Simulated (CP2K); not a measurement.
A run of CP2K 2026.2 is set up as follows.

The input tepb2s_scf.inp:

```
&GLOBAL
  PROJECT tepb2s_scf
  RUN_TYPE ENERGY_FORCE
  PRINT_LEVEL LOW
&END GLOBAL
&FORCE_EVAL
  METHOD QS
  STRESS_TENSOR ANALYTICAL
  &DFT
    BASIS_SET_FILE_NAME BASIS_MOLOPT
    POTENTIAL_FILE_NAME GTH_POTENTIALS
    &MGRID
      CUTOFF 450
      REL_CUTOFF 60
      NGRIDS 4
    &END MGRID
    &QS
      METHOD GPW
      EPS_DEFAULT 1.0E-9
    &END QS
    &KPOINTS
      SCHEME MONKHORST-PACK 6 6 6
      GAMMA_CENTERED T
      SYMMETRY T
      SYMMETRY_BACKEND SPGLIB
    &END KPOINTS
    &SCF
      SCF_GUESS ATOMIC
      EPS_SCF 1.0E-6
      MAX_SCF 100
      ADDED_MOS 14
      CHOLESKY OFF
      EPS_EIGVAL 1.0E-7
      &DIAGONALIZATION ON
        ALGORITHM STANDARD
      &END DIAGONALIZATION
      &MIXING ON
        METHOD BROYDEN_MIXING
        ALPHA 0.4
        BETA 1.5
        NBUFFER 8
      &END MIXING
      &SMEAR ON
        METHOD FERMI_DIRAC
        ELECTRONIC_TEMPERATURE 1160.45
      &END SMEAR
    &END SCF
    &XC
      &XC_FUNCTIONAL
        &GGA_X_PBE
        &END GGA_X_PBE
        &GGA_C_PBE
        &END GGA_C_PBE
      &END XC_FUNCTIONAL
    &END XC
    &PRINT
      &KPOINTS ON
      &END KPOINTS
      &MULLIKEN ON
      &END MULLIKEN
      &MO ON
        ENERGIES T
        OCCUPATION_NUMBERS T
        &EACH
          QS_SCF 0
        &END EACH
        ADD_LAST NUMERIC
      &END MO
    &END PRINT
  &END DFT
  &SUBSYS
    &CELL
      ABC 7.6999304996 7.6999304996 7.6999304996
      ALPHA_BETA_GAMMA 33.5448375452 33.5448375452 33.5448375452
      PERIODIC XYZ
    &END CELL
    &COORD
      SCALED
      Pb  0.2582880000 0.2582880000 0.2582880000
      Pb  0.7417120000 0.7417120000 0.7417120000
      Te  0.5000000000 0.5000000000 0.5000000000
      S   0.0000000000 0.0000000000 0.0000000000
    &END COORD
    &KIND Pb
      BASIS_SET DZVP-MOLOPT-SR-GTH-q4
      POTENTIAL GTH-PBE-q4
    &END KIND
    &KIND Te
      BASIS_SET DZVP-MOLOPT-SR-GTH-q6
      POTENTIAL GTH-PBE-q6
    &END KIND
    &KIND S
      BASIS_SET DZVP-MOLOPT-SR-GTH-q6
      POTENTIAL GTH-PBE-q6
    &END KIND
    &PRINT
      &ATOMIC_COORDINATES ON
      &END ATOMIC_COORDINATES
      &CELL ON
      &END CELL
      &SYMMETRY ON
      &END SYMMETRY
    &END PRINT
  &END SUBSYS
  &PRINT
    &FORCES ON
    &END FORCES
    &STRESS_TENSOR ON
    &END STRESS_TENSOR
  &END PRINT
&END FORCE_EVAL
```

Potentials or basis: GTH_POTENTIALS Pb GTH-PBE-q4, Te GTH-PBE-q6, S GTH-PBE-q6; DZVP-MOLOPT-SR-GTH basis.

The run is started by

```console
$ OMP_NUM_THREADS=4 cp2k.psmp -i tepb2s_scf.inp -o tepb2s_scf.out
```

Q: What does it give for the band gap on the k mesh?

A: 0.62 eV, indirect (least direct gap 0.65 eV).

Q: What does it give for the pressure?

A: 0.0 GPa.

Q: Estimate the Mulliken charges.

A: Pb +0.35; Te -0.28; S -0.42 e.

Q: What does it give for the largest force?

A: 0.007 eV/Å.

Forces on the atoms (eV/Å):
```
Pb   0.006  0.002  0.001
Pb  -0.006 -0.002 -0.001
Te   0.000  0.000  0.000
S    0.000  0.000  0.000
```

Caveat: spin-orbit coupling is left out, which as a rule narrows the gap of such compounds by several tenths of an eV; the basis of atomic orbitals isn't converged, which shifts pressures, moduli and gaps. A k mesh can miss the band edges.

Cost: the PBE single point behind this (4 atoms in its input) took 21 s of wall time on 4 threads of Arm Neoverse V1. The host was shared with other jobs.
